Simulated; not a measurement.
# Db⁺ in [Rn] 5f14 6d2 7s2: an all-electron calculation

Aim: the levels, the sizes of the orbitals and the parts of the energy of the dubnium ion Db+.

Program: a radial shooting solver on a logarithmic mesh, Libxc functionals. Level of theory: scalar-relativistic Kohn-Sham, OLYP, spin-unpolarised, spherical densities, finite nucleus. These are calculated values, not measurements, unless marked.

## (1) Starting point

| Quantity | Value |
| --- | --- |
| element | dubnium (Z = 105) |
| charge | +1 |
| electrons | 104 |
| configuration | [Rn] 5f14 6d2 7s2 |
| nuclear rms radius | 5.9599 fm |

Outer shells as boxes (Hund's rule):

Db⁺
```
[Rn] core
5f [↑↓][↑↓][↑↓][↑↓][↑↓][↑↓][↑↓]
6d [↑ ][↑ ][  ][  ][  ]
7s [↑↓]
```

In the logs a row gives level, spin channel, occupation and eigenvalue; Etot, Ekin, Encl (electron-nucleus), Eh (Hartree) and Exc are energies, all in hartree; err is the last residual, it the number of iterations.

## (2) The run

Settings of this run:

```text
Z 105
configuration [Rn] 5f14 6d2 7s2
relativity scalar-relativistic
functional optx,lyp
spin unpolarised
nucleus finite rms 5.9599 fm
c 137.035999084
```

Started as:

```sh
python run_ks.py task.json out
```

All runs below come from this command, one after another.

Output:

```text
1s      1   2.0000       -5939.35433808
2s      1   2.0000       -1172.93099120
2p      1   6.0000        -919.57527511
3s      1   2.0000        -308.63510246
3p      1   6.0000        -240.28245808
3d      1  10.0000        -192.89809728
4s      1   2.0000         -84.88380051
4p      1   6.0000         -62.68414537
4d      1  10.0000         -44.62083785
4f      1  14.0000         -26.94796014
5s      1   2.0000         -20.59890426
5p      1   6.0000         -13.35789240
5d      1  10.0000          -7.00668138
5f      1  14.0000          -1.20308009
6s      1   2.0000          -3.41742660
6p      1   6.0000          -1.68158342
6d      1   2.0000          -0.38403404
7s      1   2.0000          -0.47927469
Etot -39459.88565985378
Ekin 49660.56805183583
Encl -102835.24202929543
Eh 14330.157695070662
Exc -615.3693774648445
err 1.8030060508008868e-09
it 16
```

Wall time 0.26 s (1 thread of Arm Neoverse N1, shared host); peak memory 0.24 GiB.

Residual by iteration: 2.1e+01, 1.1e+01, 2.0e+00, 2.0e-01, 2.5e-01, 4.7e-03, 4.6e-04, 1.0e-03, 3.5e-04, 8.9e-05, 2.5e-05, 2.0e-06, 1.4e-07, 6.6e-08, 1.8e-09, 1.8e-09.

## (3) Orbitals and density

Radial moments (bohr):

```csv
level,occupation,energy (eV),<r>,outermost maximum (interpolated),90 % within,nodes
1s,2,-161618,0.01105,0.00621,0.0208,0
2s,2,-31917,0.04635,0.0388,0.0730,1
2p,6,-25023,0.04520,0.0348,0.0743,0
3s,2,-8398.4,0.1202,0.111,0.177,2
3p,6,-6538.4,0.1278,0.118,0.192,1
3d,10,-5249.0,0.1173,0.0969,0.181,0
4s,2,-2309.8,0.2572,0.246,0.367,3
4p,6,-1705.7,0.2835,0.270,0.408,2
4d,10,-1214.2,0.2926,0.273,0.431,1
4f,14,-733.29,0.2803,0.231,0.428,0
5s,2,-560.52,0.5151,0.496,0.725,4
5p,6,-363.49,0.5891,0.560,0.835,3
5d,10,-190.66,0.6740,0.620,0.976,2
6s,2,-92.993,1.108,1.02,1.57,5
6p,6,-45.758,1.402,1.25,2.02,4
5f,14,-32.737,0.8947,0.721,1.39,1
7s,2,-13.042,2.909,2.54,4.22,6
6d,2,-10.450,2.273,1.77,3.51,3
```

Radial density 4πr²ρ:

```csv
r (bohr),4πr²ρ (e/bohr)
0.000651,28.25
0.00104,48.17
0.00167,77.60
0.00268,114.7
0.00427,148.2
0.00684,159.5
0.0110,142.3
0.0176,145.9
0.0282,203.5
0.0449,197.1
0.0719,180.0
0.115,200.3
0.185,143.3
0.296,131.1
0.475,60.71
0.756,45.85
1.21,17.92
1.94,4.648
3.11,1.251
4.99,0.1390
```

Electron localisation function: r (bohr), ELF and a bar.

```
 0.000477  1.00 ##############################
 0.000765  1.00 ##############################
  0.00123  1.00 ##############################
  0.00195  1.00 ##############################
  0.00313  1.00 ##############################
  0.00501  0.98 #############################
  0.00803  0.84 #########################
   0.0129  0.40 ############
   0.0205  0.46 ##############
   0.0328  0.75 #######################
   0.0526  0.43 #############
   0.0844  0.58 ##################
    0.135  0.50 ###############
    0.217  0.60 ##################
    0.345  0.46 ##############
    0.553  0.61 ##################
    0.887  0.48 ###############
     1.42  0.49 ###############
     2.28  0.26 ########
     3.62  0.43 #############
     5.81  0.06 ##
```

Radial Coulomb (F) and exchange (G) integrals, eV:

```csv
integral,shells,value
F0,"6d, 6d",10.873
F2,"6d, 6d",5.640
F4,"6d, 6d",3.707
F0,"6d, 7s",9.294
G2,"6d, 7s",3.640
F0,"6d, 5f",13.863
F2,"6d, 5f",3.883
F4,"6d, 5f",1.912
G1,"6d, 5f",1.637
G3,"6d, 5f",1.327
```

X-ray form factor f at sin θ/λ (1/Å): 0.05: 102.72, 0.15: 94.91, 0.25: 85.22, 0.4: 71.72, 0.6: 57.83, 1: 41.35, 1.5: 30.01.

## (4) Results

```
                        quantity                value
                    total energy  -39459.8857 hartree
exchange-correlation share of it               1.56 %
                            −T/E               1.2585
          highest occupied level       6d, -10.450 eV
    most extended occupied level  7s, <r> = 2.91 bohr
 radius at density 0.001 e/bohr³            4.51 bohr
    maxima of the radial density                    5
         ionisation energy, NIST       14 (theory) eV
```

**Reading.** 7 principal shells are occupied and 5 maxima appear in the radial density; where shells overlap, one shows as a shoulder or not at all. Relativity lifts −T/E to 1.259. Minus the highest eigenvalue, 10.450 eV, is 75 % of the tabulated ionisation energy (14 eV); the potential of a semilocal functional falls off too fast, so its top eigenvalue is too shallow. Spin polarisation and multiplet splitting are left out. Spin-orbit splitting is averaged out at the scalar-relativistic level.
